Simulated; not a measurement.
# TeAs (Fm-3m): notebook

Aim: see how the results for TeAs move with the level of theory and the settings. Levels: r2SCAN0, r2SCANh. Tasks: single point.

Program: an electronic-structure code. These are calculated values, not measurements. Logs are shortened: lines on timing, memory, paths and dates and some standing lists are left out, and cuts for length are marked.

### 1 Starting point

The structure is cubic, space group Fm-3m (No. 225). The conventional cell has a = 5.935 Å, b = 5.935 Å, c = 5.935 Å, α = 90.00°, β = 90.00°, γ = 90.00°. Te (site symmetry m-3m) is surrounded by 6 As at 2.97 Å. Around As (site symmetry m-3m) lie 6 Te at 2.97 Å.

The cell comes from a database or a generator and needn't be the stable form of this composition.

### 2 Single point, r2SCAN0

input reads:

```
crystal:
  lattice:
    - [0.0, 2.967667, 2.967667]
    - [2.967667, 0.0, 2.967667]
    - [2.967667, 2.967667, 0.0]
  atoms:
    - { symbol: Te, position: [0.5, 0.5, 0.5] }
    - { symbol: As, position: [0.0, 0.0, 0.0] }
hamiltonian:
  xc: r2scan0
  pseudopotentials: { kind: paw }
kpoints:
  mp_grid: { grid: [4, 4, 4] }
scf:
  occupations: { method: fermi_dirac, width: 0.05 }
output:
  forces: true
  stress: true
  eigenvalues: true
  write_density: true
  write_potential: true
  elf: true
  volumetric_format: npy
```

Potentials or basis: built-in PAW.

Output:

```text
Warning: output.stress: scf.convergence.dr2_threshold = 1e-7 eV (the SCF's general default) is looser than the 2e-10 eV advised for a printed stress (1e-10 eV for each atom of the cell: 2). What an SCF threshold leaves in a stress goes as its square root, and in the free energy as the threshold itself, and one threshold admits the most on a small cell: of the crystals measured, under no hybrid functional and no lock of the moments, on runs that ended without the residual-converged pass, on stresses that held no estimate of that error, the worst erred by over 100 MPa in a component at 1e-7 eV an atom and by under 5 at 1e-10. Set scf.convergence.dr2_threshold to 2e-10 eV or tighter. The threshold is an SCF's pass mark: one that does not reach it within its budget of iterations ends unconverged, or closes short of it on a stop that the run arms, and scf.convergence.dr2_threshold's page says what that costs each kind of run
Warning: output.stress: scf.exx.energy_threshold = 1e-6 eV is looser than the 2e-8 eV advised for a stress under a hybrid functional (1e-8 eV for each atom of the cell: 2). Every SCF of the exchange loop can meet its threshold on dr2 while the loop round them stops early: no threshold on dr2 bounds what that leaves in the stress. Set scf.exx.energy_threshold to 2e-8 eV or tighter. The threshold is the loop's pass mark: a loop that does not reach it within its budget of cycles ends unconverged, and scf.exx.energy_threshold's page has the law
GPUs: using 1 of 1 available (devices: 1).
Engine: dft, x86_64-unknown-linux-gnu
Pseudopotentials: kind: paw
Pseudopotential: Te, paw, valence charge 16, recommended cutoff 500 eV (meta_gga), Te.paw
Pseudopotential: As, paw, valence charge 15, recommended cutoff 500 eV (meta_gga), As.paw
Functional definition: r2SCAN0
  parameter a = 0.25
  parameter k0 = 0.174
  parameter k1 = 0.065
  parameter a1 = 4.9479
  exchange = (1 - a)*r2scan_x(k0 = k0, k1 = k1, a1 = a1) + a*exact_x
  correlation = r2scan_c
device memory: the entry about to start is reckoned to put 1.1 GiB on a device that reports 39.0 GiB free (of which the cap on the GPU budget leaves the run 18.0 GiB)
GPU FFT provider: cuFFT
GPU libraries: cuBLAS 13.8.2, cuFFT 12.4.0, cuSOLVER 12.3.4
Crystal: 2 atoms, lattice volume = 52.273 Å³
Basis set: ecut = 500 eV, 1363 PW (Γ), exchange–correlation on 128×128×128 points (64 copies of the dense FFT grid, shifted against one another)
Bands: 20, of which v1, the nominal top of the filled ones, is band 16 counted from 1 (15 counted from 0)
Symmetry: 48 space group operations
Space group: Fm-3m (ITA 225), of the structure as read, at distance tolerance 3.7e-5 Å
k-points: 8 of 64
Non-local potential: Te, projectors of the file, l = 0: 2, l = 1: 2, l = 2: 2, l = 3: 2
Non-local potential: As, projectors of the file, l = 0: 2, l = 1: 2, l = 2: 3, l = 3: 1
PAW form: soft (Blöchl's): semilocal exchange-correlation on the pseudo side does not see the compensation charge
PAW frozen core: Te, regenerated for the run's functional, and the local potential with it (the file was generated under x = pbe(κ = 0.804, μ = 0.2195149727645171), c = pbe(β = 0.06672455060314922))
PAW frozen core: As, regenerated for the run's functional, and the local potential with it (the file was generated under x = pbe(κ = 0.804, μ = 0.2195149727645171), c = pbe(β = 0.06672455060314922))
PAW one-centre angular grid: Te, 590 points (default); XC on 160 Gauss nodes
PAW one-centre angular grid: As, 590 points (default); XC on 160 Gauss nodes
Initial density: superposition of atomic densities (neutral atoms: chi_scale 0, normalization atom), corrected by the library's trained network
Initial wavefunctions: pseudopotential atomic-orbital guess
GPU buffer pool allocated for 32768 grid points (all kernels)
GPU transforms: local potential: pruned to the plane-wave sphere, on 30×32×32; band sums: pruned to the plane-wave sphere, on 32×32×32
Functional: x = r2scan, c = r2scan; τ floored in thin density (d = 2e-4 eV/Å³), warm-up for x = 0.75 r2scan + 0.25 exact, c = r2scan; τ floored in thin density (d = 2e-4 eV/Å³)
SCF iter   1: F=—  HF=-11859.163710 eV  |F-HF|=—  |Δ(HF+E_count)|=         —  Δρ=4.43e-3  dr2=1.96e-2  dr2_τ=7.73e-4  ethr=1.77e-3  ⟨swp⟩=10.9  Hψ=694  notcnv=0
preconditioner: auto → none  [insulator: Δε(μ)=0.802 eV  Ē_g=10.709 eV  σ=0.050 eV  W_gap=0.85  n_scr=14 (ndim 8)  ℏωp=17.0 eV  f_vac=0.009  D(μ)=1.08/eV (n_scr^D=8)]
SCF iter   2: F=—  HF=-11859.172507 eV  |F-HF|=—  |Δ(HF+E_count)|=   8.80e-3  Δρ=2.35e-3  dr2=4.30e-3  dr2_τ=1.31e-4  ethr=6.32e-5  ⟨swp⟩=5.0  Hψ=464  notcnv=0  defer=2
SCF iter   3: F=—  HF=-11859.171691 eV  |F-HF|=—  |Δ(HF+E_count)|=   8.16e-4  Δρ=1.13e-3  dr2=4.68e-4  dr2_τ=9.44e-6  ethr=1.39e-5  ⟨swp⟩=3.0  Hψ=346  notcnv=0
iter 4 solved again at ethr=2.07e-8 eV; its pass at ethr=1.51e-6 eV (dr2=6.41e-6 eV) is discarded
SCF iter   4: F=—  HF=-11859.172019 eV  |F-HF|=—  |Δ(HF+E_count)|=   3.28e-4  Δρ=1.76e-4  dr2=6.06e-6  dr2_τ=9.53e-7  ethr=2.07e-8  ⟨swp⟩=4.0  Hψ=761  notcnv=0
SCF iter   5: F=—  HF=-11859.172014 eV  |F-HF|=—  |Δ(HF+E_count)|=   5.36e-6  Δρ=6.08e-5  dr2=1.00e-6  dr2_τ=7.17e-8  ethr=1.96e-8  ⟨swp⟩=4.0  Hψ=422  notcnv=0
SCF iter   6: F=—  HF=-11859.172014 eV  |F-HF|=—  |Δ(HF+E_count)|=   8.66e-8  Δρ=1.20e-5  dr2=8.03e-8  dr2_τ=1.78e-9  ethr=3.24e-9  ⟨swp⟩=3.0  Hψ=320  notcnv=0
SCF iter   7: F=—  HF=-11859.172014 eV  |F-HF|=—  |Δ(HF+E_count)|=   1.92e-8  Δρ=2.47e-6  dr2=4.43e-9  dr2_τ=4.61e-11  ethr=2.59e-10  ⟨swp⟩=3.0  Hψ=383  notcnv=0
SCF iter   8: F=-11859.172014 eV  HF=-11859.172014 eV  |F-HF|=1.93e-10  |Δ(HF+E_count)|=  2.95e-10  Δρ=1.38e-6  dr2=7.26e-10  dr2_τ=1.43e-11  ethr=1.43e-11  ⟨swp⟩=4.0  Hψ=397  notcnv=0
SCF 1 converged in 8 iterations: F = -11859.172014 eV  dr2 = 7.26e-10
device memory: the entry about to start is reckoned to put 1.6 GiB on a device that reports 38.9 GiB free (of which the cap on the GPU budget leaves the run 18.0 GiB)
GPU FFT provider: cuFFT
GPU libraries: cuBLAS 13.8.2, cuFFT 12.4.0, cuSOLVER 12.3.4
Initial density: handed on by an earlier stage of this run
Initial wavefunctions: those handed on with the density
GPU buffer pool allocated for 32768 grid points (all kernels)
GPU transforms: local potential: pruned to the plane-wave sphere, on 30×32×32; band sums: pruned to the plane-wave sphere, on 32×32×32
Functional: x = 0.75 r2scan + 0.25 exact, c = r2scan; τ floored in thin density (d = 2e-4 eV/Å³)
Exchange kernel: α = 0.2500, full range, Wigner–Seitz truncation, v(0) = 7754.4164 eV·Å³, q-mesh 4×4×4, nearest image of the exchange supercell L = 16.79 Å, pair-density grid 18×18×18, without the augmentation charges, whose exchange is taken in its separable form by FFT convolution over the k-point mesh (sized by the pseudopotential files, 25×25×25 at the most), smooth part of the exact exchange by density-matrix convolution in up to 1.76 GiB of GPU memory as planned if the GPU has room (build and FFT work areas not counted)
Frozen-core exchange: fock
iter 1 solved again at ethr=1.53e-5 eV; its pass at ethr=1.00e-1 eV (dr2=4.74e-3 eV) is discarded
SCF iter   1: F=—  HF=-11858.033105 eV  |F-HF|=—  |Δ(HF+E_count)|=         —  Δρ=3.89e-3  dr2=6.15e-3  dr2_τ=2.11e-4  ethr=1.53e-5  ⟨swp⟩=4.2  Hψ=843  notcnv=0
preconditioner: auto → none  [insulator: Δε(μ)=1.268 eV  Ē_g=12.413 eV  σ=0.050 eV  W_gap=0.84  n_scr=14 (ndim 8)  ℏωp=17.0 eV  f_vac=0.011  D(μ)=1.05/eV (n_scr^D=8)]
SCF iter   2: F=—  HF=-11858.029358 eV  |F-HF|=—  |Δ(HF+E_count)|=   3.75e-3  Δρ=1.45e-3  dr2=1.05e-3  dr2_τ=1.00e-5  ethr=1.53e-5  ⟨swp⟩=3.0  Hψ=338  notcnv=0
SCF iter   3: F=—  HF=-11858.029231 eV  |F-HF|=—  |Δ(HF+E_count)|=   1.28e-4  Δρ=4.59e-4  dr2=4.25e-4  dr2_τ=1.07e-6  ethr=2.21e-6  ⟨swp⟩=2.6  Hψ=294  notcnv=0
SCF iter   4: F=—  HF=-11858.029233 eV  |F-HF|=—  |Δ(HF+E_count)|=   2.50e-6  Δρ=8.37e-5  dr2=3.47e-4  dr2_τ=1.41e-7  ethr=1.96e-7  ⟨swp⟩=3.0  Hψ=356  notcnv=0
SCF iter   5: F=—  HF=-11858.032633 eV  |F-HF|=—  |Δ(HF+E_count)|=   3.40e-3  Δρ=4.86e-4  dr2=1.57e-4  dr2_τ=3.09e-6  ethr=2.53e-8  ⟨swp⟩=5.0  Hψ=659  notcnv=0
SCF iter   6: F=—  HF=-11858.032572 eV  |F-HF|=—  |Δ(HF+E_count)|=   6.09e-5  Δρ=4.83e-5  dr2=9.99e-6  dr2_τ=5.23e-8  ethr=2.53e-8  ⟨swp⟩=3.6  Hψ=386  notcnv=0
SCF iter   7: F=—  HF=-11858.032572 eV  |F-HF|=—  |Δ(HF+E_count)|=  3.71e-10  Δρ=1.54e-5  dr2=9.81e-6  dr2_τ=2.27e-9  ethr=1.67e-9  ⟨swp⟩=3.0  Hψ=437  notcnv=0
SCF iter   8: F=—  HF=-11858.032632 eV  |F-HF|=—  |Δ(HF+E_count)|=   5.92e-5  Δρ=1.01e-4  dr2=9.15e-6  dr2_τ=1.27e-7  ethr=1.07e-10  ⟨swp⟩=5.1  Hψ=711  notcnv=0
SCF iter   9: F=-11858.032628 eV  HF=-11858.032628 eV  |F-HF|=5.40e-10  |Δ(HF+E_count)|=   3.25e-6  Δρ=3.57e-6  dr2=3.66e-8  dr2_τ=1.62e-10  ethr=1.07e-10  ⟨swp⟩=5.0  Hψ=534  notcnv=0
SCF 2 converged in 9 iterations: F = -11858.032628 eV  dr2 = 3.66e-8
hybrid outer 1: dexx = +3.788e-3 eV, tail = 3.09e-5 eV
GPU FFT provider: cuFFT
GPU libraries: cuBLAS 13.8.2, cuFFT 12.4.0, cuSOLVER 12.3.4
GPU buffer pool allocated for 32768 grid points (all kernels)
GPU transforms: local potential: pruned to the plane-wave sphere, on 30×32×32; band sums: pruned to the plane-wave sphere, on 32×32×32
Exchange kernel: α = 0.2500, full range, Wigner–Seitz truncation, v(0) = 7754.4164 eV·Å³, q-mesh 4×4×4, nearest image of the exchange supercell L = 16.79 Å, pair-density grid 18×18×18, without the augmentation charges, whose exchange is taken in its separable form by FFT convolution over the k-point mesh (sized by the pseudopotential files, 25×25×25 at the most), smooth part of the exact exchange by density-matrix convolution in up to 1.76 GiB of GPU memory as planned if the GPU has room (build and FFT work areas not counted)
Frozen-core exchange: fock
SCF iter   1: F=—  HF=-11858.032531 eV  |F-HF|=—  |Δ(HF+E_count)|=         —  Δρ=2.20e-5  dr2=1.65e-6  dr2_τ=1.46e-8  ethr=4.98e-7  ⟨swp⟩=2.5  Hψ=324  notcnv=0
preconditioner: auto → none  [insulator: Δε(μ)=1.254 eV  Ē_g=12.418 eV  σ=0.050 eV  W_gap=0.83  n_scr=14 (ndim 8)  ℏωp=17.0 eV  f_vac=0.009  D(μ)=1.05/eV (n_scr^D=8)]
SCF iter   2: F=—  HF=-11858.032531 eV  |F-HF|=—  |Δ(HF+E_count)|=   6.78e-7  Δρ=1.06e-5  dr2=1.60e-6  dr2_τ=2.23e-9  ethr=3.28e-10  ⟨swp⟩=4.4  Hψ=567  notcnv=0
SCF iter   3: F=—  HF=-11858.032531 eV  |F-HF|=—  |Δ(HF+E_count)|=   6.78e-9  Δρ=4.64e-6  dr2=1.53e-6  dr2_τ=5.03e-10  ethr=1.61e-10  ⟨swp⟩=4.0  Hψ=439  notcnv=0
SCF iter   4: F=—  HF=-11858.032568 eV  |F-HF|=—  |Δ(HF+E_count)|=   3.68e-5  Δρ=9.94e-6  dr2=1.24e-7  dr2_τ=1.02e-9  ethr=4.60e-11  ⟨swp⟩=4.6  Hψ=552  notcnv=0
SCF iter   5: F=—  HF=-11858.032568 eV  |F-HF|=—  |Δ(HF+E_count)|=   3.34e-8  Δρ=2.91e-6  dr2=2.27e-8  dr2_τ=5.44e-11  ethr=4.60e-11  ⟨swp⟩=3.6  Hψ=382  notcnv=0
SCF iter   6: F=—  HF=-11858.032568 eV  |F-HF|=—  |Δ(HF+E_count)|=   2.89e-9  Δρ=8.15e-7  dr2=1.37e-8  dr2_τ=3.01e-12  ethr=2.46e-11  ⟨swp⟩=3.0  Hψ=312  notcnv=0
SCF iter   7: F=-11858.032568 eV  HF=-11858.032568 eV  |F-HF|=7.64e-9  |Δ(HF+E_count)|=   8.61e-8  Δρ=2.87e-6  dr2=9.98e-9  dr2_τ=6.82e-11  ethr=1.37e-12  ⟨swp⟩=4.8  Hψ=525  notcnv=0
SCF 3 converged in 7 iterations: F = -11858.032568 eV  dr2 = 9.98e-9
  Residual-converged pass: ⟨swp⟩=1.9  Hψ=181  notcnv=0  max |occ|·‖R‖ = 2.3e-6 eV (tolerance 2.4e-6 eV)  dr2=9.98e-9  dr2_τ=6.81e-11  dr2_onsite=1.98e-10  max |Δocc| = 8.6e-16
hybrid outer 2: dexx = +3.149e-7 eV, tail = 3.40e-8 eV, Δε = 2.13e-3 eV (about 1.13e-4 eV left of the loop's levels)
hybrid SCF converged: 2 outer / 16 inner (+8 warm-up), last move |dexx| = 3.15e-7 eV, tail = 3.40e-8 eV
Stability not checked: this state was not tested for a lower state beside it, because the functional holds exact exchange (a hybrid, or Hartree-Fock), whose exchange loop this test does not read (fock_operator; see scf.lower_state_search)
Free energy (F): -11858.032568 eV
Frozen-core exchange: fock
Harris-Foulkes:  -11858.032568 eV  (|F-HF|=7.64e-9)
Internal energy: -11858.023949 eV  (E = F + TS)
E sigma→0 (E₀):  -11858.028258 eV
Entropy (-TS):   -0.008619 eV (-4.310 meV/atom)
Fermi energy:    10.807573 eV
--- Per-component energies (eV) ---
  E_band       = -585.542996
  E_kinetic    = 279.899097
  E_local      = -2800.461468  (includes V_loc(G=0)·N_el)
  E_nonlocal   = -982.956260
  E_hartree    = 1676.197949
  E_xc         = -146.761625
  E_vxc        = -149.383038  (∫ρ·V_xc dr)
  E_exx        = -118.478163  (= α·E_x^exact, valence–valence)
  E_paw        = -6454.118002  (= ΣΔE_a)
  E_vpaw       = -55.463495  (= ΣTr[D̂ρ^β])
  E_aug_tail   = -0.000041  (compensation charges beyond the density's cutoff)
  E_vtau       = 7.382769  (kinetic-family band-sum trace: ∫τ·v_τ [+ j·A + Jᵃ·Aᵃ] dr)
  E_ewald      = -3309.658319
  E_core_change = -1.687116  (= ΣΔE_core)
  E_smearing   = -0.008619  (= −TS)
  E_closure    = -0.000000  (closes the sum)
  Σ components = -11858.032568   (vs F -11858.032568, Δ=0.00e0)
--- Forces (eV/Å), atoms counted from 1 ---
  atom   1  Te    -0.00000000    -0.00000000    -0.00000000
  atom   2  As    -0.00000000    -0.00000000     0.00000000
  max |Σ_I F_I| component: 2.21e-29 eV/Å
--- Stress (GPa, compression-positive) ---
       -3.059555       0.000000       0.000000
        0.000000      -3.059555       0.000000
        0.000000      -0.000000      -3.059555
  P = ⅓ Tr σ = -3.0596 GPa (-30.596 kbar)
--- Band table (eV; the first three rows and the last of 8) ---
  k-point 0: bands = ["-31.0905", "-31.0905", "-31.0766", "-31.0766", "-31.0766", "-30.7256", "-30.7256", "-30.7256", "-30.7252", "-30.7252", "-6.4731", "2.1172", "6.6973", "6.6973", "6.6973", "13.4723", "13.4723", "13.4723", "16.3113", "16.3113"]
  k-point 1: bands = ["-31.0858", "-31.0858", "-31.0755", "-31.0751", "-31.0751", "-30.7305", "-30.7305", "-30.7263", "-30.7262", "-30.7262", "-5.6946", "-0.1721", "6.9433", "6.9433", "7.8103", "11.1478", "11.1478", "11.6752", "16.7894", "17.7982"]
  k-point 2: bands = ["-31.0807", "-31.0807", "-31.0743", "-31.0734", "-31.0734", "-30.7357", "-30.7357", "-30.7269", "-30.7268", "-30.7268", "-3.6907", "-3.1805", "7.8895", "7.8895", "8.5046", "8.5046", "8.6439", "9.6348", "20.1459", "20.5398"]
  k-point 7: bands = ["-31.0845", "-31.0828", "-31.0744", "-31.0744", "-31.0719", "-30.7329", "-30.7324", "-30.7263", "-30.7263", "-30.7263", "-3.0516", "-2.4864", "3.2194", "3.2194", "8.6172", "9.3064", "16.2153", "16.2153", "16.8339", "16.8339"]
```

Wall time 20 s (1 × NVIDIA H100 80GB HBM3 with 2 threads of AMD EPYC 7R13 (Zen 3), shared host); peak memory 1.8 GiB.

What came out:

- Free energy: -11858.0326 eV
- Pressure: -3.1 GPa
- Band gap on the k mesh: none (metal or under the smearing width)

Levels at points of the mesh, in eV from the Fermi level:
| k point | band 11 | band 12 | band 13 | band 14 | band 15 | band 16 | band 17 | band 18 | band 19 | band 20 |
| --- | --- | --- | --- | --- | --- | --- | --- | --- | --- | --- |
| (0.00, 0.00, 0.00) | -17.28 | -8.69 | -4.11 | -4.11 | -4.11 | 2.66 | 2.66 | 2.66 | 5.50 | 5.50 |
| (0.00, 0.00, -0.50) | -14.50 | -13.99 | -2.92 | -2.92 | -2.30 | -2.30 | -2.16 | -1.17 | 9.34 | 9.73 |
| (0.00, -0.50, -0.50) | -14.63 | -11.78 | -8.51 | -6.23 | -6.23 | 2.48 | 4.61 | 4.61 | 6.53 | 10.13 |

Caveat: the k mesh is coarse (spacing up to 0.46 Å⁻¹), so the values aren't converged, least of all with exact exchange; the PAW data sets come from PBE, with cores solved anew for the run's functional, which leaves a small shift of forces and pressure; the thresholds are loose for stress. Spin-orbit coupling is left out, which matters for the levels of Te.

### 3 Single point, r2SCANh

Edit input of step 2 so:

```diff
@@ -9,3 +9,3 @@
 hamiltonian:
-  xc: r2scan0
+  xc: r2scanh
   pseudopotentials: { kind: paw }
@@ -19,5 +19 @@
   eigenvalues: true
-  write_density: true
-  write_potential: true
-  elf: true
-  volumetric_format: npy
```

Potentials or basis: built-in PAW.

Run time: 25 s. Hardware: 1 × NVIDIA H100 80GB HBM3 with 2 threads of AMD EPYC 7R13 (Zen 3), shared host; peak memory 1.7 GiB.

Results (log left out):

```
Free energy            : -11858.7071 eV
Pressure               : -1.9 GPa
Band gap on the k mesh : none (metal or under the smearing width)
```

Levels at points of the mesh, in eV from the Fermi level:
| k point | band 13 | band 14 | band 15 | band 16 | band 17 | band 18 |
| --- | --- | --- | --- | --- | --- | --- |
| (0.00, 0.00, 0.00) | -3.51 | -3.51 | -3.51 | 2.34 | 2.34 | 2.34 |
| (0.00, 0.00, -0.50) | -2.44 | -2.44 | -1.90 | -1.90 | -1.77 | -0.89 |
| (0.00, -0.50, -0.50) | -7.63 | -5.49 | -5.49 | 2.33 | 4.22 | 4.22 |

Caveat: the k mesh is coarse (spacing up to 0.46 Å⁻¹), so the values aren't converged, least of all with exact exchange; the PAW data sets come from PBE, with cores solved anew for the run's functional, which leaves a small shift of forces and pressure; the thresholds are loose for stress.
